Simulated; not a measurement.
**WS2: random displacements**

Aim: for WS2, compute energies and forces of randomly disturbed cells.

Program: an electronic-structure code. Level of theory: DFT PBEsol, scalar-relativistic, plane waves, PAW. These are calculated values, not measurements.

2 further runs of the same task are left out: 2 that didn't finish. Runs told in other sessions of the task aren't counted.

## 1. The structure to begin with

The structure is trigonal, space group R3m (No. 160). The conventional cell has a = 3.158 Å, b = 3.158 Å, c = 18.490 Å, α = 90.00°, β = 90.00°, γ = 120.00°. W (site symmetry 3m) has 6 S at 2.39 to 2.42 Å in its first shell of neighbours. S (site symmetry 3m) has 3 W at 2.39 Å in its first shell of neighbours. S (site symmetry 3m) is surrounded by 3 W at 2.42 Å.

Structure file:

```cif
data_structure
_symmetry_space_group_name_H-M 'R3m:H'
_symmetry_Int_Tables_number 160
_cell_length_a 3.1580
_cell_length_b 3.1580
_cell_length_c 18.4900
_cell_angle_alpha 90.000
_cell_angle_beta 90.000
_cell_angle_gamma 120.000
_cell_volume 159.70
loop_
_atom_site_label
_atom_site_type_symbol
_atom_site_symmetry_multiplicity
_atom_site_Wyckoff_symbol
_atom_site_fract_x
_atom_site_fract_y
_atom_site_fract_z
_atom_site_occupancy
W1 W 3 a 0.00000 0.00000 0.00000 1
S1 S 3 a 0.66667 0.33333 0.08363 1
S2 S 3 a 0.33333 0.66667 0.24767 1
```

No relaxation comes first: the listed cell is the starting point.

## 2. Zero of energy

The cell is repeated 4 times, 12 atoms in all. The reference gives a free energy of -48116.2644 eV, pressure -0.63 GPa, largest force 0.600 eV/Å and gap on the mesh 0.97 eV. It was computed beforehand with the settings of the runs below.

## 3. Setting up random displacements

All atoms are moved at random with no net shift, in some cells together with a random strain.

## 4. rms move = 0.222 Å

The input, input.yaml:

```yaml
crystal:
  lattice:
    - [3.1580007686, 5.4698177815, 0.0]
    - [6.3160015371, 0.0, 0.0]
    - [3.1580007686, 1.8232725938, -6.16333]
  atoms:
    - { symbol: W, position: [-0.0366240348, -0.0168340004, 0.0129829979] }
    - { symbol: W, position: [0.0085817109, 0.51497493, -0.0093210968] }
    - { symbol: W, position: [0.4724168886, 0.0140644952, 0.0077404542] }
    - { symbol: W, position: [0.4934945926, 0.5143167978, 0.0202542645] }
    - { symbol: S, position: [0.7204393542, 0.8063434731, 0.7191006871] }
    - { symbol: S, position: [0.7461745711, 0.2212054393, 0.7630203716] }
    - { symbol: S, position: [0.324916953, 0.7156235656, 0.7256923] }
    - { symbol: S, position: [0.2492197615, 0.2210721983, 0.7502817792] }
    - { symbol: S, position: [0.5956234039, 0.5910930452, 0.2328069635] }
    - { symbol: S, position: [0.5721795199, 0.0845974022, 0.2454827038] }
    - { symbol: S, position: [0.0775469676, 0.5981518051, 0.2707688816] }
    - { symbol: S, position: [0.1012303115, 0.0605908485, 0.2855896934] }
basis:
  ecutwfc: 420
kpoints:
  mp_grid: { grid: [6, 6, 6] }
hamiltonian:
  xc: pbesol
scf:
  occupations: { method: gaussian, width: 0.05 }
output:
  forces: true
  stress: true
  eigenvalues: true
```

The run is started by

```sh
$ dft run input.yaml --threads 2 --pin off --max-ram 5120MiB --backend cpu --events-out ev --progress --plain --runs-dir out
```

What it wrote (excerpt; [...] marks lines left out):

```text
Warning: RAYON_NUM_THREADS=2 ignored (pool sized by the plan → 2); use --threads N
[...]
Pseudopotentials: kind: paw
Pseudopotential: W, paw, valence charge 14, recommended cutoff 420 eV (normal), W.paw
Pseudopotential: S, paw, valence charge 6, recommended cutoff 420 eV (normal), S.paw
Functional definition: PBEsol
[...]
Crystal: 12 atoms, lattice volume = 212.927 Å³
Basis set: ecut = 420 eV, 4137 PW (Γ), exchange–correlation on 90×90×96 points (8 copies of the dense FFT grid, shifted against one another)
Bands: 64, of which v1, the nominal top of the filled ones, is band 52 counted from 1 (51 counted from 0)
Symmetry: 1 space group operations
Space group: P1 (ITA 1), of the structure as read, at distance tolerance 6.0e-5 Å
k-points: 112 of 216 (time reversal used)
[...]
SCF iter   1: F=—  HF=-48112.382194 eV  |F-HF|=—  |Δ(HF+E_count)|=         —  Δρ=9.10e-3  dr2=2.35e-1  ethr=1.77e-3  ⟨swp⟩=6.1  Hψ=30103  notcnv=0  defer=3
[...]
SCF iter  10: F=-48112.351695 eV  HF=-48112.351695 eV  |F-HF|=6.72e-8  |Δ(HF+E_count)|=   2.92e-8  Δρ=4.09e-6  dr2=9.02e-8  ethr=9.62e-11  ⟨swp⟩=9.2  Hψ=26254  notcnv=0
[...]
SCF converged after 10 iterations
Free energy (F): -48112.351695 eV
[...]
E sigma→0 (E₀):  -48112.351695 eV
Fermi energy:    11.854601 eV
[...]
--- Forces (eV/Å), atoms counted from 1 ---
  atom   1  W      3.11342903     5.05668447     1.86796811
  atom   2  W     -1.32488434     0.47552553     0.20391174
  atom   3  W     -1.52555925     1.51103588     1.08643386
  atom   4  W     -3.36850421    -0.35566258     3.79839313
  atom   5  S     -0.91279839     2.13638495    -2.18510353
  atom   6  S      1.80999050    -1.13122405     1.48408849
  atom   7  S      0.07609539    -3.02701790    -1.43110208
  atom   8  S      1.12235715    -2.17667357    -0.80636269
[...]
--- Stress (GPa, compression-positive) ---
        1.589570       1.276672       1.457280
        1.276672       3.127567      -1.640177
        1.457280      -1.640177       1.026341
  P = ⅓ Tr σ = 1.9145 GPa (19.145 kbar)
--- Band table (eV; the first three rows and the last of 112) ---
[...]
```

Wall time 31 s (2 threads of Intel Xeon 6975P-C (Granite Rapids), shared host); peak memory 1.3 GiB.

## 5. Changing settings: n_extra_bands 2

input.yaml, as its differences from that of step 4:

```diff
@@ -26,5 +26,6 @@
   occupations: { method: gaussian, width: 0.05 }
+  n_extra_bands: 2
 output:
   forces: true
+  eigenvalues: true
   stress: true
-  eigenvalues: true
```

The run is started by

```sh
$ dft run input.yaml --threads 2 --pin off --max-ram 5120MiB --backend cpu --events-out ev --progress --plain --runs-dir out
```

What it wrote (excerpt; [...] marks lines left out):

```text
Warning: RAYON_NUM_THREADS=2 ignored (pool sized by the plan → 2); use --threads N
scf.n_extra_bands = 2 over 52 filled bands (N_el = 104.0): the run solves 54 bands
[...]
Pseudopotentials: kind: paw
Pseudopotential: W, paw, valence charge 14, recommended cutoff 420 eV (normal), W.paw
Pseudopotential: S, paw, valence charge 6, recommended cutoff 420 eV (normal), S.paw
Functional definition: PBEsol
[...]
Crystal: 12 atoms, lattice volume = 212.927 Å³
Basis set: ecut = 420 eV, 4137 PW (Γ), exchange–correlation on 90×90×96 points (8 copies of the dense FFT grid, shifted against one another)
Bands: 54, of which v1, the nominal top of the filled ones, is band 52 counted from 1 (51 counted from 0)
Symmetry: 1 space group operations
Space group: P1 (ITA 1), of the structure as read, at distance tolerance 6.0e-5 Å
k-points: 112 of 216 (time reversal used)
[...]
SCF iter  10: F=-48112.351695 eV  HF=-48112.351695 eV  |F-HF|=6.20e-8  |Δ(HF+E_count)|=   3.33e-8  Δρ=3.88e-6  dr2=8.14e-8  ethr=9.62e-11  ⟨swp⟩=5.2  Hψ=23647  notcnv=0
[...]
SCF converged after 10 iterations
Free energy (F): -48112.351695 eV
[...]
E sigma→0 (E₀):  -48112.351695 eV
Fermi energy:    11.854601 eV
[...]
--- Forces (eV/Å), atoms counted from 1 ---
  atom   1  W      3.11342910     5.05668674     1.86796743
  atom   2  W     -1.32488848     0.47552667     0.20390907
  atom   3  W     -1.52556157     1.51103376     1.08643157
  atom   4  W     -3.36850074    -0.35566136     3.79838935
  atom   5  S     -0.91279758     2.13638368    -2.18510534
  atom   6  S      1.80998975    -1.13122796     1.48409177
  atom   7  S      0.07609513    -3.02701617    -1.43110213
  atom   8  S      1.12235867    -2.17667024    -0.80636211
[...]
--- Stress (GPa, compression-positive) ---
        1.589559       1.276668       1.457282
        1.276668       3.127559      -1.640177
        1.457282      -1.640177       1.026356
  P = ⅓ Tr σ = 1.9145 GPa (19.145 kbar)
--- Band table (eV; the first three rows and the last of 112) ---
[...]
```

Run time: 29 s. Hardware: 2 threads of Intel Xeon 6975P-C (Granite Rapids), shared host; peak memory 1.2 GiB.

```
    run     ending  energy change  pressure (GPa)  gap (eV)  force (eV/Å)  cycles  time
 step 4  converged              0             1.9      0.46          6.23      10  31 s
variant  converged   0.0 meV/atom             1.9      0.46          6.23      10  29 s
```

Energy and cycle count are those of the reference, so the change (band count) left the result and the number of cycles as they were.

## 6. rms move = 0.563 Å

The input, input.yaml:

```yaml
crystal:
  lattice:
    - [3.2601977064, 5.342744735, -0.2313958586]
    - [6.4852742155, 0.0202772327, -0.1727685509]
    - [3.4170829987, 1.9510714324, -6.3798510771]
  atoms:
    - { symbol: W, position: [0.1050263098, -0.1014980542, 0.0104988189] }
    - { symbol: W, position: [-0.025695478, 0.6135824659, 0.036159745] }
    - { symbol: W, position: [0.4809546446, 0.002772118, 0.0441545976] }
    - { symbol: W, position: [0.451729212, 0.5231001714, 0.0345543238] }
    - { symbol: S, position: [0.7877363177, 0.7647242575, 0.6943160914] }
    - { symbol: S, position: [0.6734724237, 0.2314953082, 0.7759015198] }
    - { symbol: S, position: [0.1991345154, 0.758957635, 0.7872729802] }
    - { symbol: S, position: [0.1402594363, 0.3505124432, 0.6938758621] }
    - { symbol: S, position: [0.5528184279, 0.6503916483, 0.2157555965] }
    - { symbol: S, position: [0.6777466188, 0.0476182104, 0.1866061349] }
    - { symbol: S, position: [0.2052022872, 0.4319500031, 0.3101702234] }
    - { symbol: S, position: [0.0768152844, 0.0515937933, 0.2351341063] }
basis:
  ecutwfc: 420
kpoints:
  mp_grid: { grid: [6, 6, 6] }
hamiltonian:
  xc: pbesol
scf:
  occupations: { method: gaussian, width: 0.05 }
output:
  forces: true
  stress: true
  eigenvalues: true
```

The run is started by

```sh
$ dft run input.yaml --threads 2 --pin off --max-ram 5120MiB --backend cpu --events-out ev --progress --plain --runs-dir out
```

What it wrote (excerpt; [...] marks lines left out):

```text
Warning: RAYON_NUM_THREADS=2 ignored (pool sized by the plan → 2); use --threads N
[...]
Pseudopotentials: kind: paw
Pseudopotential: W, paw, valence charge 14, recommended cutoff 420 eV (normal), W.paw
Pseudopotential: S, paw, valence charge 6, recommended cutoff 420 eV (normal), S.paw
Functional definition: PBEsol
[...]
Crystal: 12 atoms, lattice volume = 215.668 Å³
Basis set: ecut = 420 eV, 4225 PW (Γ), exchange–correlation on 90×90×108 points (8 copies of the dense FFT grid, shifted against one another)
Bands: 64, of which v1, the nominal top of the filled ones, is band 52 counted from 1 (51 counted from 0)
Symmetry: 1 space group operations
Space group: P1 (ITA 1), of the structure as read, at distance tolerance 6.0e-5 Å
k-points: 112 of 216 (time reversal used)
[...]
SCF converged after 8 iterations
Free energy (F): -48091.254487 eV
[...]
E sigma→0 (E₀):  -48091.251196 eV
Entropy (-TS):   -0.006581 eV (-0.548 meV/atom)
Fermi energy:    11.338426 eV
[...]
--- Forces (eV/Å), atoms counted from 1 ---
  atom   1  W     13.28654423    -4.22676518    -2.56595491
  atom   2  W    -13.41792272    -5.04415608   -11.82199001
  atom   3  W      5.63469680    -3.94438728     6.65692615
  atom   4  W     -1.34682835    11.61240962    11.87599388
  atom   5  S     -0.50118176     0.80493366    -1.95549369
  atom   6  S      3.45565995     0.52636151     5.67856212
  atom   7  S     -0.21269834     6.59394979    21.65787079
  atom   8  S      0.64469031     0.31394197    -1.41115737
[...]
--- Stress (GPa, compression-positive) ---
       42.092340       4.726330      10.209026
        4.726330      41.927104      16.504550
       10.209026      16.504550      55.317203
  P = ⅓ Tr σ = 46.4455 GPa (464.455 kbar)
--- Band table (eV; the first three rows and the last of 112) ---
[...]
```

Run time: 30 s. Hardware: 2 threads of Intel Xeon 6975P-C (Granite Rapids), shared host; peak memory 1.3 GiB.

## 7. Changed: occupations.method fermi_dirac, occupations.width 0.15

input.yaml, as its differences from that of step 6:

```diff
@@ -25,6 +25,6 @@
 scf:
-  occupations: { method: gaussian, width: 0.05 }
+  occupations: { method: fermi_dirac, width: 0.15 }
 output:
   forces: true
+  eigenvalues: true
   stress: true
-  eigenvalues: true
```

The run is started by

```sh
$ dft run input.yaml --threads 2 --pin off --max-ram 5120MiB --backend cpu --events-out ev --progress --plain --runs-dir out
```

What it wrote (excerpt; [...] marks lines left out):

```text
Warning: RAYON_NUM_THREADS=2 ignored (pool sized by the plan → 2); use --threads N
band count auto-derived: 65 (N_el = 104.0; filled up to band 52; 64 by the electrons, moments and atoms)
[...]
Pseudopotentials: kind: paw
Pseudopotential: W, paw, valence charge 14, recommended cutoff 420 eV (normal), W.paw
Pseudopotential: S, paw, valence charge 6, recommended cutoff 420 eV (normal), S.paw
Functional definition: PBEsol
[...]
Crystal: 12 atoms, lattice volume = 215.668 Å³
Basis set: ecut = 420 eV, 4225 PW (Γ), exchange–correlation on 90×90×108 points (8 copies of the dense FFT grid, shifted against one another)
Bands: 65, of which v1, the nominal top of the filled ones, is band 52 counted from 1 (51 counted from 0)
Symmetry: 1 space group operations
Space group: P1 (ITA 1), of the structure as read, at distance tolerance 6.0e-5 Å
k-points: 112 of 216 (time reversal used)
[...]
SCF converged after 8 iterations
Free energy (F): -48091.478827 eV
[...]
E sigma→0 (E₀):  -48091.245062 eV
Entropy (-TS):   -0.467530 eV (-38.961 meV/atom)
Fermi energy:    11.363599 eV
[...]
--- Forces (eV/Å), atoms counted from 1 ---
  atom   1  W     13.34291626    -4.11805436    -2.59828180
  atom   2  W    -13.47498170    -5.03082617   -11.79555667
  atom   3  W      5.57135839    -4.05853470     6.55668489
  atom   4  W     -1.33558030    11.56311379    11.94723526
  atom   5  S     -0.41991547     0.72157478    -1.92794454
  atom   6  S      3.49681288     0.53611197     5.65918819
  atom   7  S     -0.23078854     6.63821839    21.70652737
  atom   8  S      0.53990962     0.36819871    -1.40057011
[...]
--- Stress (GPa, compression-positive) ---
       42.400250       4.671043      10.259680
        4.671043      41.828987      16.501270
       10.259679      16.501270      55.503435
  P = ⅓ Tr σ = 46.5776 GPa (465.776 kbar)
--- Band table (eV; the first three rows and the last of 112) ---
[...]
```

It took 32 s on 2 threads of Intel Xeon 6975P-C (Granite Rapids), shared host; peak memory 1.3 GiB.

```
    run     ending        energy change  pressure (GPa)  gap (eV)  force (eV/Å)  cycles  time
 step 6  converged                    0            46.4      0.00         22.64       8  30 s
variant  converged  +0.5 meV/atom (σ→0)            46.6      0.00         22.70       8  32 s
```

Changing the smearing moves the energy by +0.5 meV/atom (σ→0 values), and the largest force goes from 22.64 to 22.70 eV/Å.

## 8. Point rms move = 0.206 Å

The input, input.yaml:

```yaml
crystal:
  lattice:
    - [3.5085228045, 5.7165641455, 0.0261813214]
    - [6.9916560241, 0.0146586836, -0.0537201408]
    - [3.5524812173, 1.8506411578, -5.8857427284]
  atoms:
    - { symbol: W, position: [0.0460689684, -0.073488307, 0.0321607593] }
    - { symbol: W, position: [0.0001737168, 0.5109626749, -0.0181616957] }
    - { symbol: W, position: [0.4808826242, 0.0189084631, 0.0096732874] }
    - { symbol: W, position: [0.4863262241, 0.5241543769, -0.0210388289] }
    - { symbol: S, position: [0.7574934918, 0.7388844283, 0.7655025511] }
    - { symbol: S, position: [0.7867260292, 0.2054822426, 0.7648072121] }
    - { symbol: S, position: [0.2642584611, 0.7803813403, 0.7327129669] }
    - { symbol: S, position: [0.2111319942, 0.2682427762, 0.7517018088] }
    - { symbol: S, position: [0.5563865191, 0.5946206619, 0.269419396] }
    - { symbol: S, position: [0.5776808013, 0.0925867137, 0.2343513987] }
    - { symbol: S, position: [0.0719842093, 0.5777047917, 0.2723934424] }
    - { symbol: S, position: [0.0860869605, 0.0867598375, 0.2308777019] }
basis:
  ecutwfc: 420
kpoints:
  mp_grid: { grid: [6, 6, 6] }
hamiltonian:
  xc: pbesol
scf:
  occupations: { method: gaussian, width: 0.05 }
output:
  forces: true
  stress: true
  eigenvalues: true
```

The run is started by

```sh
$ dft run input.yaml --threads 2 --pin off --max-ram 5120MiB --backend cpu --events-out ev --progress --plain --runs-dir out
```

What it wrote (excerpt; [...] marks lines left out):

```text
[...]
SCF converged after 8 iterations
Free energy (F): -48110.267714 eV
[...]
E sigma→0 (E₀):  -48110.266065 eV
Entropy (-TS):   -0.003297 eV (-0.275 meV/atom)
Fermi energy:    10.279985 eV
[...]
--- Forces (eV/Å), atoms counted from 1 ---
  atom   1  W      4.76695171    -4.80113453     3.64686211
  atom   2  W      0.98092744     2.26620337    -3.51332798
  atom   3  W     -2.50152276     1.38204529     1.99034923
  atom   4  W     -0.89903706     2.71430657    -3.18028051
  atom   5  S      0.83537375    -3.14699620     2.54988265
  atom   6  S      0.84255227    -1.03220538     0.32362209
  atom   7  S     -1.80006145    -1.12658555     1.16605773
  atom   8  S      0.05590140     1.46622348     0.48566147
[...]
--- Stress (GPa, compression-positive) ---
      -13.030034      -0.879250       2.096628
       -0.879250      -7.471967      -5.525402
        2.096628      -5.525402       6.962878
  P = ⅓ Tr σ = -4.5130 GPa (-45.130 kbar)
--- Band table (eV; the first three rows and the last of 112) ---
[...]
```

It took 31 s on 2 threads of Intel Xeon 6975P-C (Granite Rapids), shared host; peak memory 1.3 GiB.

(Continued in part 2 of 2.)
